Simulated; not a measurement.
# An interface of ZnCu on AlRu, part 2 of 4

This session takes AlRu and sets out to strain ZnCu to the base's plane, then build the interface, and read its line-up and energy.

DFT r2SCAN, scalar-relativistic, plane waves, PAW. Earlier steps stand in the parts before.

**4. ZnCu strained to the base's plane**

The (100) plane of ZnCu is fitted to the (100) plane of AlRu, a strain of +2.2 % along x and +2.2 % along y; the third vector and the atoms relax.

input.yaml reads:

```yaml
crystal:
  lattice:
    - [2.9826244071, 0.0, 0.0]
    - [0.0, 2.9826244071, 0.0]
    - [0.0, 0.0, 2.8437692322]
  atoms:
    - { symbol: Zn, position: [0.0, 0.0, 0.0] }
    - { symbol: Cu, position: [0.5, 0.5, 0.5] }
basis:
  ecutwfc: 500
kpoints:
  mp_grid: { grid: [12, 12, 12] }
hamiltonian:
  xc: r2scan
scf:
  occupations: { method: gaussian, width: 0.1 }
output:
  forces: true
  stress: true
  eigenvalues: true
relax:
  adjacent_minimum: "off"
  f_tol: 0.01
  max_steps: 50
  cell: { fix: [a, b, gamma], stress_tol: 0.1 }
```

Started as:

```sh
dft run input.yaml --threads 4 --pin off --max-ram 10240MiB --backend cpu --events-out ev --progress --plain --runs-dir out
```

What it wrote:

```text
Warning: RAYON_NUM_THREADS=4 ignored (pool sized by the plan → 4); use --threads N
Engine: dft, x86_64-unknown-linux-gnu
Pseudopotentials: kind: paw
Pseudopotential: Zn, paw, valence charge 12, recommended cutoff 500 eV (meta_gga), Zn.paw
Pseudopotential: Cu, paw, valence charge 19, recommended cutoff 500 eV (meta_gga), Cu.paw
Functional definition: r2SCAN
  parameter k0 = 0.174
  parameter k1 = 0.065
  parameter a1 = 4.9479
  exchange = r2scan_x(k0 = k0, k1 = k1, a1 = a1)
  correlation = r2scan_c
Crystal: 2 atoms, lattice volume = 25.298 Å³
Basis set: ecut = 500 eV, 651 PW (Γ), exchange–correlation on 96×96×96 points (64 copies of the dense FFT grid, shifted against one another)
Bands: 20, of which v1, the nominal top of the filled ones, is band 16 counted from 1 (15 counted from 0)
Symmetry: 16 space group operations
Space group: P4/mmm (ITA 123), of the structure as read, at distance tolerance 2.9e-5 Å
k-points: 196 of 1728
Non-local potential: Zn, projectors of the file, l = 0: 2, l = 1: 2, l = 2: 3, l = 3: 1
Non-local potential: Cu, projectors of the file, l = 0: 3, l = 1: 2, l = 2: 3, l = 3: 1
PAW form: soft (Blöchl's): semilocal exchange-correlation on the pseudo side does not see the compensation charge
PAW frozen core: Zn, regenerated for the run's functional (the file was generated under x = pbe(κ = 0.804, μ = 0.2195149727645171), c = pbe(β = 0.06672455060314922))
PAW frozen core: Cu, regenerated for the run's functional (the file was generated under x = pbe(κ = 0.804, μ = 0.2195149727645171), c = pbe(β = 0.06672455060314922))
PAW one-centre angular grid: Zn, 590 points (default); XC on 261 of its mesh's 2673 points in the sphere
PAW one-centre angular grid: Cu, 590 points (default); XC on 160 Gauss nodes
Initial density: superposition of atomic densities (neutral atoms: chi_scale 0, normalization atom), corrected by the library's trained network
Initial wavefunctions: pseudopotential atomic-orbital guess
Functional: x = r2scan, c = r2scan; τ floored in thin density (d = 2e-4 eV/Å³)
SCF iter   1: F=—  HF=-9957.148382 eV  |F-HF|=—  |Δ(HF+E_count)|=         —  Δρ=3.32e-2  dr2=1.55e-1  dr2_τ=2.10e-3  ethr=1.77e-3  ⟨swp⟩=5.2  Hψ=17073  notcnv=0
preconditioner: auto → none  [metal: Δε(μ)=0.013 eV  Ē_g=13.639 eV  σ=0.100 eV  W_gap=0.07  n_scr=6 (ndim 8)  ℏωp=35.4 eV  f_vac=0.000  D(μ)=0.66/eV (n_scr^D=4)  sad-step TF]
SCF iter   2: F=—  HF=-9957.131052 eV  |F-HF|=—  |Δ(HF+E_count)|=   1.73e-2  Δρ=1.21e-2  dr2=1.70e-2  dr2_τ=1.25e-3  ethr=4.99e-4  ⟨swp⟩=2.8  Hψ=8874  notcnv=0  defer=79
SCF iter   3: F=—  HF=-9957.120527 eV  |F-HF|=—  |Δ(HF+E_count)|=   1.05e-2  Δρ=7.35e-3  dr2=9.85e-3  dr2_τ=5.76e-5  ethr=5.48e-5  ⟨swp⟩=2.0  Hψ=7678  notcnv=0  defer=79
SCF iter   4: F=—  HF=-9957.119256 eV  |F-HF|=—  |Δ(HF+E_count)|=   1.27e-3  Δρ=4.45e-3  dr2=3.07e-3  dr2_τ=1.38e-5  ethr=3.18e-5  ⟨swp⟩=2.0  Hψ=7872  notcnv=0  defer=78
SCF iter   5: F=—  HF=-9957.118408 eV  |F-HF|=—  |Δ(HF+E_count)|=   8.48e-4  Δρ=1.72e-3  dr2=4.61e-4  dr2_τ=1.34e-6  ethr=9.90e-6  ⟨swp⟩=2.1  Hψ=4916  notcnv=0  defer=78
SCF iter   6: F=—  HF=-9957.118377 eV  |F-HF|=—  |Δ(HF+E_count)|=   3.12e-5  Δρ=2.29e-4  dr2=6.08e-6  dr2_τ=2.77e-8  ethr=1.49e-6  ⟨swp⟩=2.0  Hψ=5804  notcnv=0  defer=78
SCF iter   7: F=—  HF=-9957.118374 eV  |F-HF|=—  |Δ(HF+E_count)|=   3.23e-6  Δρ=5.58e-5  dr2=3.17e-7  dr2_τ=1.32e-9  ethr=1.96e-8  ⟨swp⟩=2.0  Hψ=6682  notcnv=0  defer=78
SCF iter   8: F=-9957.118374 eV  HF=-9957.118374 eV  |F-HF|=5.76e-9  |Δ(HF+E_count)|=   7.07e-8  Δρ=6.84e-6  dr2=6.93e-9  dr2_τ=3.85e-11  ethr=3.23e-10  ⟨swp⟩=6.9  Hψ=18523  notcnv=0
SCF 1 converged in 8 iterations: F = -9957.118374 eV  dr2 = 6.93e-9
relax step   1: F+E_penalty+E_count = -9957.11837373 eV  Δ(F+E_penalty+E_count) = +0.000e0 eV  max|allowed force component| = 3.254e-30 eV/Å  Δτ_max = 0.0000 Å  P = -2.120 GPa  Ω = 25.298 Å³  fix = [a, b, gamma]  reactions: a -2.130, b -2.130 GPa  (8 SCF iters, dr2 threshold 1.00e-7 eV, accepted)
Crystal: 2 atoms, lattice volume = 25.144 Å³
Basis set: ecut = 500 eV, 643 PW (Γ), exchange–correlation on 96×96×96 points (64 copies of the dense FFT grid, shifted against one another)
Initial density: handed on by an earlier stage of this run
Initial wavefunctions: those handed on with the density
iter 1 solved again at ethr=3.10e-6 eV; its pass at ethr=3.10e-3 eV (dr2=9.62e-4 eV) is discarded
SCF iter   1: F=—  HF=-9957.118904 eV  |F-HF|=—  |Δ(HF+E_count)|=         —  Δρ=2.36e-3  dr2=9.43e-4  dr2_τ=7.98e-4  ethr=3.10e-6  ⟨swp⟩=2.0  Hψ=20425  notcnv=0
preconditioner: auto → none  [metal: Δε(μ)=0.003 eV  Ē_g=13.481 eV  σ=0.100 eV  W_gap=0.02  n_scr=6 (ndim 8)  ℏωp=35.5 eV  f_vac=0.000  D(μ)=0.67/eV (n_scr^D=4)]
SCF iter   2: F=—  HF=-9957.120741 eV  |F-HF|=—  |Δ(HF+E_count)|=   1.84e-3  Δρ=4.05e-3  dr2=2.52e-3  dr2_τ=1.00e-5  ethr=3.04e-6  ⟨swp⟩=2.0  Hψ=6963  notcnv=0  recentre
SCF iter   3: F=—  HF=-9957.120182 eV  |F-HF|=—  |Δ(HF+E_count)|=   5.59e-4  Δρ=2.65e-4  dr2=1.06e-5  dr2_τ=3.32e-7  ethr=3.04e-6  ⟨swp⟩=2.0  Hψ=5128  notcnv=0
SCF iter   4: F=—  HF=-9957.120189 eV  |F-HF|=—  |Δ(HF+E_count)|=   7.46e-6  Δρ=1.58e-4  dr2=3.49e-6  dr2_τ=5.11e-8  ethr=3.42e-8  ⟨swp⟩=2.0  Hψ=6352  notcnv=0
SCF iter   5: F=—  HF=-9957.120191 eV  |F-HF|=—  |Δ(HF+E_count)|=   1.31e-6  Δρ=3.80e-5  dr2=1.41e-7  dr2_τ=1.24e-8  ethr=6.45e-10  ⟨swp⟩=4.7  Hψ=19726  notcnv=0
SCF iter   6: F=—  HF=-9957.120191 eV  |F-HF|=—  |Δ(HF+E_count)|=   3.08e-7  Δρ=5.64e-5  dr2=4.22e-7  dr2_τ=1.84e-9  ethr=4.55e-10  ⟨swp⟩=5.3  Hψ=17432  notcnv=0
SCF iter   7: F=-9957.120191 eV  HF=-9957.120191 eV  |F-HF|=3.33e-8  |Δ(HF+E_count)|=   2.55e-8  Δρ=1.92e-5  dr2=4.96e-8  dr2_τ=2.23e-10  ethr=4.55e-10  ⟨swp⟩=3.0  Hψ=14925  notcnv=0
SCF 2 converged in 7 iterations: F = -9957.120191 eV  dr2 = 4.96e-8
relax step   2: F+E_penalty+E_count = -9957.12019090 eV  Δ(F+E_penalty+E_count) = -1.817e-3 eV  max|allowed force component| = 1.035e-29 eV/Å  Δτ_max = 0.0000 Å  P = -1.352 GPa  Ω = 25.144 Å³  energy of the carried Pulay correction = +6.080e-5 eV  fix = [a, b, gamma]  reactions: a -1.262, b -1.262 GPa  (7 SCF iters, dr2 threshold 2.00e-7 eV, accepted)
Crystal: 2 atoms, lattice volume = 24.724 Å³
Basis set: ecut = 500 eV, 611 PW (Γ), exchange–correlation on 96×96×96 points (64 copies of the dense FFT grid, shifted against one another)
iter 1 solved again at ethr=2.08e-5 eV; its pass at ethr=3.10e-3 eV (dr2=6.43e-3 eV) is discarded
SCF iter   1: F=—  HF=-9957.112210 eV  |F-HF|=—  |Δ(HF+E_count)|=         —  Δρ=6.29e-3  dr2=6.54e-3  dr2_τ=5.98e-3  ethr=2.08e-5  ⟨swp⟩=2.0  Hψ=22821  notcnv=0
preconditioner: auto → none  [metal: Δε(μ)=0.065 eV  Ē_g=13.628 eV  σ=0.100 eV  W_gap=0.35  n_scr=6 (ndim 8)  ℏωp=35.8 eV  f_vac=0.000  D(μ)=0.50/eV (n_scr^D=0)]
SCF iter   2: F=—  HF=-9957.125370 eV  |F-HF|=—  |Δ(HF+E_count)|=   1.32e-2  Δρ=1.06e-2  dr2=1.68e-2  dr2_τ=6.86e-5  ethr=2.08e-5  ⟨swp⟩=2.0  Hψ=7819  notcnv=0  recentre
SCF iter   3: F=—  HF=-9957.121631 eV  |F-HF|=—  |Δ(HF+E_count)|=   3.74e-3  Δρ=6.08e-4  dr2=5.79e-5  dr2_τ=1.95e-6  ethr=2.08e-5  ⟨swp⟩=2.0  Hψ=6955  notcnv=0  defer=40
SCF iter   4: F=—  HF=-9957.121639 eV  |F-HF|=—  |Δ(HF+E_count)|=   7.38e-6  Δρ=4.02e-4  dr2=2.18e-5  dr2_τ=3.27e-7  ethr=1.87e-7  ⟨swp⟩=2.0  Hψ=7001  notcnv=0  defer=40
SCF iter   5: F=—  HF=-9957.121647 eV  |F-HF|=—  |Δ(HF+E_count)|=   8.34e-6  Δρ=9.99e-5  dr2=1.01e-6  dr2_τ=8.16e-8  ethr=7.03e-8  ⟨swp⟩=2.0  Hψ=6060  notcnv=0  defer=40
SCF iter   6: F=—  HF=-9957.121650 eV  |F-HF|=—  |Δ(HF+E_count)|=   2.86e-6  Δρ=1.57e-4  dr2=3.22e-6  dr2_τ=1.10e-8  ethr=6.45e-10  ⟨swp⟩=8.0  Hψ=21253  notcnv=0
SCF iter   7: F=—  HF=-9957.121650 eV  |F-HF|=—  |Δ(HF+E_count)|=   1.32e-7  Δρ=5.84e-5  dr2=4.50e-7  dr2_τ=2.46e-9  ethr=3.25e-9  ⟨swp⟩=2.0  Hψ=5354  notcnv=0
SCF iter   8: F=-9957.121650 eV  HF=-9957.121650 eV  |F-HF|=3.08e-8  |Δ(HF+E_count)|=   2.21e-8  Δρ=1.81e-5  dr2=4.55e-8  dr2_τ=2.50e-10  ethr=6.45e-10  ⟨swp⟩=5.3  Hψ=16600  notcnv=0
SCF 3 converged in 8 iterations: F = -9957.121650 eV  dr2 = 4.55e-8
relax step   3: F+E_penalty+E_count = -9957.12165004 eV  Δ(F+E_penalty+E_count) = -1.459e-3 eV  max|allowed force component| = 2.238e-29 eV/Å  Δτ_max = 0.0000 Å  P = +0.918 GPa  Ω = 24.724 Å³  energy of the carried Pulay correction = +2.273e-4 eV  fix = [a, b, gamma]  reactions: a +0.953, b +0.953 GPa  (8 SCF iters, dr2 threshold 2.00e-7 eV, accepted)
Crystal: 2 atoms, lattice volume = 24.874 Å³
iter 1 solved again at ethr=2.83e-6 eV; its pass at ethr=3.10e-3 eV (dr2=8.78e-4 eV) is discarded
SCF iter   1: F=—  HF=-9957.120666 eV  |F-HF|=—  |Δ(HF+E_count)|=         —  Δρ=2.30e-3  dr2=8.81e-4  dr2_τ=7.81e-4  ethr=2.83e-6  ⟨swp⟩=2.1  Hψ=20823  notcnv=0
preconditioner: auto → none  [metal: Δε(μ)=0.044 eV  Ē_g=13.609 eV  σ=0.100 eV  W_gap=0.24  n_scr=6 (ndim 8)  ℏωp=35.7 eV  f_vac=0.000  D(μ)=0.54/eV (n_scr^D=0)]
SCF iter   2: F=—  HF=-9957.122380 eV  |F-HF|=—  |Δ(HF+E_count)|=   1.71e-3  Δρ=3.93e-3  dr2=2.34e-3  dr2_τ=9.41e-6  ethr=2.83e-6  ⟨swp⟩=2.0  Hψ=6960  notcnv=0  recentre
SCF iter   3: F=—  HF=-9957.121866 eV  |F-HF|=—  |Δ(HF+E_count)|=   5.14e-4  Δρ=1.99e-4  dr2=6.95e-6  dr2_τ=2.73e-7  ethr=2.83e-6  ⟨swp⟩=2.0  Hψ=5116  notcnv=0
SCF iter   4: F=—  HF=-9957.121867 eV  |F-HF|=—  |Δ(HF+E_count)|=   1.11e-6  Δρ=1.34e-4  dr2=2.59e-6  dr2_τ=3.80e-8  ethr=2.24e-8  ⟨swp⟩=2.0  Hψ=6840  notcnv=0
SCF iter   5: F=—  HF=-9957.121868 eV  |F-HF|=—  |Δ(HF+E_count)|=   9.22e-7  Δρ=3.65e-5  dr2=1.27e-7  dr2_τ=1.02e-8  ethr=6.45e-10  ⟨swp⟩=5.2  Hψ=20107  notcnv=0
SCF iter   6: F=—  HF=-9957.121869 eV  |F-HF|=—  |Δ(HF+E_count)|=   4.12e-7  Δρ=5.79e-5  dr2=4.39e-7  dr2_τ=1.58e-9  ethr=4.10e-10  ⟨swp⟩=5.9  Hψ=19076  notcnv=0
SCF iter   7: F=-9957.121869 eV  HF=-9957.121869 eV  |F-HF|=3.92e-8  |Δ(HF+E_count)|=   1.90e-8  Δρ=2.06e-5  dr2=5.73e-8  dr2_τ=2.35e-10  ethr=4.10e-10  ⟨swp⟩=3.1  Hψ=15554  notcnv=0
SCF 4 converged in 7 iterations: F = -9957.121869 eV  dr2 = 5.73e-8
relax step   4: F+E_penalty+E_count = -9957.12186868 eV  Δ(F+E_penalty+E_count) = -2.186e-4 eV  max|allowed force component| = 2.337e-29 eV/Å  Δτ_max = 0.0000 Å  P = +0.072 GPa  Ω = 24.874 Å³  energy of the carried Pulay correction = +1.677e-4 eV  fix = [a, b, gamma]  reactions: a +0.215, b +0.215 GPa  (7 SCF iters, dr2 threshold 2.00e-7 eV, accepted)
Crystal: 2 atoms, lattice volume = 24.841 Å³
iter 1 solved again at ethr=1.46e-7 eV; its pass at ethr=3.10e-3 eV (dr2=4.54e-5 eV) is discarded
SCF iter   1: F=—  HF=-9957.121847 eV  |F-HF|=—  |Δ(HF+E_count)|=         —  Δρ=5.20e-4  dr2=4.46e-5  dr2_τ=3.74e-5  ethr=1.46e-7  ⟨swp⟩=2.1  Hψ=20451  notcnv=0
preconditioner: auto → none  [metal: Δε(μ)=0.057 eV  Ē_g=13.609 eV  σ=0.100 eV  W_gap=0.31  n_scr=6 (ndim 8)  ℏωp=35.7 eV  f_vac=0.000  D(μ)=0.54/eV (n_scr^D=0)]
SCF iter   2: F=—  HF=-9957.121929 eV  |F-HF|=—  |Δ(HF+E_count)|=   8.26e-5  Δρ=8.74e-4  dr2=1.16e-4  dr2_τ=4.68e-7  ethr=1.44e-7  ⟨swp⟩=2.0  Hψ=6960  notcnv=0  recentre
SCF iter   3: F=—  HF=-9957.121904 eV  |F-HF|=—  |Δ(HF+E_count)|=   2.55e-5  Δρ=4.28e-5  dr2=2.93e-7  dr2_τ=1.17e-8  ethr=1.44e-7  ⟨swp⟩=2.0  Hψ=5134  notcnv=0
SCF iter   4: F=—  HF=-9957.121904 eV  |F-HF|=—  |Δ(HF+E_count)|=   2.02e-8  Δρ=2.91e-5  dr2=1.19e-7  dr2_τ=1.68e-9  ethr=3.71e-10  ⟨swp⟩=6.6  Hψ=20053  notcnv=0
SCF iter   5: F=-9957.121904 eV  HF=-9957.121904 eV  |F-HF|=1.38e-8  |Δ(HF+E_count)|=   3.90e-8  Δρ=7.99e-6  dr2=5.95e-9  dr2_τ=4.62e-10  ethr=3.71e-10  ⟨swp⟩=5.6  Hψ=17563  notcnv=0
SCF 5 converged in 5 iterations: F = -9957.121904 eV  dr2 = 5.95e-9
relax step   5: F+E_penalty+E_count = -9957.12190393 eV  Δ(F+E_penalty+E_count) = -3.525e-5 eV  max|allowed force component| = 7.100e-30 eV/Å  Δτ_max = 0.0000 Å  P = +0.255 GPa  Ω = 24.841 Å³  energy of the carried Pulay correction = +1.808e-4 eV  fix = [a, b, gamma]  reactions: a +0.382, b +0.382 GPa  (5 SCF iters, dr2 threshold 1.15e-7 eV, accepted)
Initial wavefunctions: pseudopotential atomic-orbital guess (no wavefunctions were taken with the density)
iter 1 solved again at ethr=3.54e-8 eV; its pass at ethr=3.10e-3 eV (dr2=1.10e-5 eV) is discarded
SCF iter   1: F=—  HF=-9957.121754 eV  |F-HF|=—  |Δ(HF+E_count)|=         —  Δρ=3.69e-5  dr2=8.94e-8  dr2_τ=1.47e-7  ethr=3.54e-8  ⟨swp⟩=3.4  Hψ=29118  notcnv=0
preconditioner: auto → none  [metal: Δε(μ)=0.057 eV  Ē_g=13.611 eV  σ=0.100 eV  W_gap=0.31  n_scr=6 (ndim 8)  ℏωp=35.7 eV  f_vac=0.000  D(μ)=0.53/eV (n_scr^D=0)]
SCF iter   2: F=—  HF=-9957.121750 eV  |F-HF|=—  |Δ(HF+E_count)|=   4.19e-6  Δρ=2.74e-5  dr2=7.85e-8  dr2_τ=9.11e-9  ethr=2.88e-10  ⟨swp⟩=2.0  Hψ=6899  notcnv=0
SCF iter   3: F=—  HF=-9957.121750 eV  |F-HF|=—  |Δ(HF+E_count)|=   8.74e-8  Δρ=3.65e-5  dr2=1.94e-7  dr2_τ=1.56e-9  ethr=2.53e-10  ⟨swp⟩=2.0  Hψ=6959  notcnv=0  recentre
SCF iter   4: F=—  HF=-9957.121750 eV  |F-HF|=—  |Δ(HF+E_count)|=   5.08e-8  Δρ=7.50e-6  dr2=8.65e-9  dr2_τ=2.37e-10  ethr=2.53e-10  ⟨swp⟩=2.0  Hψ=6761  notcnv=0
SCF iter   5: F=—  HF=-9957.121750 eV  |F-HF|=—  |Δ(HF+E_count)|=   1.27e-9  Δρ=1.99e-6  dr2=2.07e-10  dr2_τ=1.08e-10  ethr=2.79e-11  ⟨swp⟩=2.7  Hψ=6123  notcnv=0
SCF iter   6: F=-9957.121750 eV  HF=-9957.121750 eV  |F-HF|=1.64e-11  |Δ(HF+E_count)|=   1.08e-9  Δρ=2.95e-7  dr2=7.68e-12  dr2_τ=2.44e-12  ethr=1.00e-12  ⟨swp⟩=5.2  Hψ=15804  notcnv=0
SCF 6 converged in 6 iterations: F = -9957.121750 eV  dr2 = 7.68e-12
relax step   6: F+E_penalty+E_count = -9957.12174963 eV  Δ(F+E_penalty+E_count) = +1.543e-4 eV  max|allowed force component| = 1.830e-28 eV/Å  Δτ_max = 0.0000 Å  P = +0.244 GPa  Ω = 24.841 Å³  fix = [a, b, gamma]  reactions: a +0.375, b +0.375 GPa  stress off target by 1.90e-2 GPa on what of the cell is left free  SCF on the basis re-selected at this cell (its energy is not comparable with the rows above)  (6 SCF iters)
basis re-selected at this cell: Δ(F+E_penalty+E_count) = +1.543e-4 eV, ΔP = -0.011 GPa vs the last step (what re-selecting the basis moved, of the pressure what is left beyond the Pulay correction that the steps carried, after the strain that the cell walked since its last selection, with what the two solves' SCF thresholds leave and, on support functions, any second-order correction that the steps lacked; it is no measure of the basis error at this ecutwfc). This SCF's stress stands 1.90e-2 GPa from its target on what of the cell is left free (relax.cell.stress_tol is 1.00e-1 GPa) and its largest allowed force component is 1.83e-28 eV/Å (relax.f_tol is 1.00e-2 eV/Å): within both
SCF converged after 6 iterations
Free energy (F): -9957.121750 eV
Harris-Foulkes:  -9957.121750 eV  (|F-HF|=1.64e-11)
Internal energy: -9957.119081 eV  (E = F + TS)
E sigma→0 (E₀):  -9957.120415 eV
Entropy (-TS):   -0.002668 eV (-1.334 meV/atom)
Fermi energy:    14.820504 eV
--- Per-component energies (eV) ---
  E_band       = -336.201856
  E_kinetic    = 431.191107
  E_local      = -5740.537421  (includes V_loc(G=0)·N_el)
  E_nonlocal   = 1009.793460
  E_hartree    = 2513.835175
  E_xc         = -209.044791
  E_vxc        = -180.473909  (∫ρ·V_xc dr)
  E_paw        = -3524.881050  (= ΣΔE_a)
  E_vpaw       = -896.102819  (= ΣTr[D̂ρ^β])
  E_aug_tail   = 0.000117  (compensation charges beyond the density's cutoff)
  E_vtau       = 12.257476  (kinetic-family band-sum trace: ∫τ·v_τ [+ j·A + Jᵃ·Aᵃ] dr)
  E_ewald      = -4436.991952
  E_core_change = -0.483727  (= ΣΔE_core)
  E_smearing   = -0.002668  (= −TS)
  E_closure    = 0.000000  (closes the sum)
  Σ components = -9957.121750   (vs F -9957.121750, Δ=0.00e0)
--- Forces (eV/Å), atoms counted from 1 ---
  atom   1  Zn    -0.00000000     0.00000000     0.00000000
  atom   2  Cu     0.00000000    -0.00000000     0.00000000
  max |Σ_I F_I| component: 3.41e-28 eV/Å
--- Stress (GPa, compression-positive) ---
        0.374990       0.000000       0.000000
        0.000000       0.374990       0.000000
        0.000000       0.000000      -0.019003
  P = ⅓ Tr σ = 0.2437 GPa (2.437 kbar)
--- Band table (eV; the first three rows and the last of 196) ---
  k-point 0: bands = ["-102.0918", "-57.9122", "-57.9122", "-57.9040", "3.8274", "6.5787", "6.6215", "7.3291", "7.4264", "7.4264", "10.9801", "11.1025", "11.9544", "12.0146", "12.0146", "20.7106", "20.7106", "23.2623", "25.9145", "26.3823"]
  k-point 1: bands = ["-102.0918", "-57.9121", "-57.9121", "-57.9054", "3.9745", "6.6147", "6.6412", "7.3372", "7.4072", "7.4072", "11.0077", "11.0956", "11.9482", "11.9572", "11.9572", "20.9382", "20.9382", "21.8192", "25.9919", "26.6420"]
  k-point 2: bands = ["-102.0915", "-57.9118", "-57.9118", "-57.9091", "4.4086", "6.6957", "6.7179", "7.3551", "7.3551", "7.3595", "11.0763", "11.0764", "11.8085", "11.8085", "11.9311", "19.3490", "21.5955", "21.5955", "26.2277", "26.9370"]
  k-point 195: bands = ["-102.0897", "-57.9230", "-57.9186", "-57.9186", "6.7157", "6.7157", "6.8085", "7.6645", "7.7508", "10.2483", "10.2483", "10.3433", "12.1785", "12.3139", "19.1695", "19.2311", "19.4699", "19.4978", "19.4978", "19.8192"]
--- Relaxed structure (5 steps of the walk, 5 accepted, 1 SCFs on fresh bases) ---
  F+E_penalty+E_count = -9957.12174963 eV   max|allowed force component| = 1.830e-28 eV/Å   (the final SCF, on the basis selected at the relaxed cell)
  cell:  # Å, volume = 24.8408 Å³
    - [2.9826244071, 0.0, 0.0]
    - [0.0, 2.9826244071, 0.0]
    - [0.0, 0.0, 2.7923387270756845]
  atoms:
    - { symbol: Zn, position: [1.0089321101923134e-36, -5.872757817700288e-47, 0.0] }
    - { symbol: Cu, position: [0.49999999999999994, 0.49999999999999994, 0.4999999999999999] }
```

Wall time 14 s (4 threads of Intel Xeon Platinum 8488C (Sapphire Rapids), shared host); peak memory 0.58 GiB.

The steps of the relaxation:

```csv
step,E - E(step 1) (eV/cell),largest force component (eV/Å),pressure (GPa),volume (Å³)
1,0.0000,0.0000,-2.12,25.30
2,-0.0018,0.0000,-1.35,25.14
3,-0.0033,0.0000,0.92,24.72
4,-0.0035,0.0000,0.07,24.87
5,-0.0035,0.0000,0.25,24.84
6,-0.0034,0.0000,0.24,24.84
```

Step 1 is the start. Step 6 repeats the geometry before it on a plane-wave basis chosen anew for that cell, so its energy need not be comparable with the rows above.

|  | before | after | change |
| --- | --- | --- | --- |
| a (Å) | 2.983 | 2.983 | 0.0 % |
| b (Å) | 2.983 | 2.983 | 0.0 % |
| c (Å) | 2.844 | 2.792 | -1.8 % |
| volume (Å³/atom) | 12.65 | 12.42 | -1.8 % |
| shortest distance (Å) | 2.544 | 2.529 | -0.6 % |
| space group (0.01 Å) | P4/mmm | P4/mmm | same |

Forces and stress were held to the start's 16 operations: a distortion of lower symmetry was not tested.

**5. Changed: ecutwfc 400 eV, xc pbe**

input.yaml reads:

```yaml
crystal:
  lattice:
    - [2.9826244071, 0.0, 0.0]
    - [0.0, 2.9826244071, 0.0]
    - [0.0, 0.0, 2.7923387271]
  atoms:
    - { symbol: Zn, position: [0.0, 0.0, 0.0] }
    - { symbol: Cu, position: [0.5, 0.5, 0.5] }
basis:
  ecutwfc: "400 eV"
kpoints:
  mp_grid: { grid: [12, 12, 12] }
hamiltonian:
  xc: pbe
scf:
  occupations: { method: gaussian, width: 0.1 }
output:
  forces: true
  eigenvalues: true
  stress: true
```

Started as:

```sh
dft run input.yaml --threads 4 --pin off --max-ram 10240MiB --backend cpu --events-out ev --progress --plain --runs-dir out
```

What it wrote, shortened:

```text
Warning: basis.ecutwfc = 400 eV is below the records' recommended 420 eV, and the density's cutoff is lower with it unless basis.ecutrho_ratio is high enough to keep the records' density cutoff: compare with a run at a higher cutoff
Warning: RAYON_NUM_THREADS=4 ignored (pool sized by the plan → 4); use --threads N
[...]
[... 1 set-up line as earlier in the session ...]
Pseudopotential: Zn, paw, valence charge 12, recommended cutoff 420 eV (normal), Zn.paw
Pseudopotential: Cu, paw, valence charge 19, recommended cutoff 420 eV (normal), Cu.paw
Functional definition: PBE
[...]
--- Forces (eV/Å), atoms counted from 1 ---
  atom   1  Zn     0.00000000     0.00000000     0.00000000
  atom   2  Cu    -0.00000000     0.00000000     0.00000000
[...]
--- Stress (GPa, compression-positive) ---
        6.381118       0.000000       0.000000
        0.000000       6.381118       0.000000
        0.000000       0.000000       5.811293
  P = ⅓ Tr σ = 6.1912 GPa (61.912 kbar)
--- Band table (eV; the first three rows and the last of 196) ---
  k-point 0: bands = ["-98.0281", "-55.3984", "-55.3984", "-55.3903", "4.4473", "7.0880", "7.1330", "7.8044", "7.9025", "7.9025", "11.3188", "11.4519", "12.2479", "12.3155", "12.3155", "20.5512", "20.5512", "22.9688", "25.8506", "26.1142"]
[...]
```

It took 0.92 s on 4 threads of Intel Xeon Platinum 8488C (Sapphire Rapids), shared host; peak memory 0.45 GiB.

```
    run     ending   energy change  pressure (GPa)  gap (eV)  force (eV/Å)  cycles    time
 step 4  converged               -             0.2      0.00          0.00       -    14 s
variant  converged  not comparable             6.2      0.00          0.00       6  0.92 s
```

After a change of functional the difference of the totals has no physical meaning; the pressure goes from 0.2 to 6.2 GPa. The cutoff changed too. The cutoff is under what these potentials recommend, as the log warns, so basis error is mixed in.


(Part 2 of 4 ends here.)
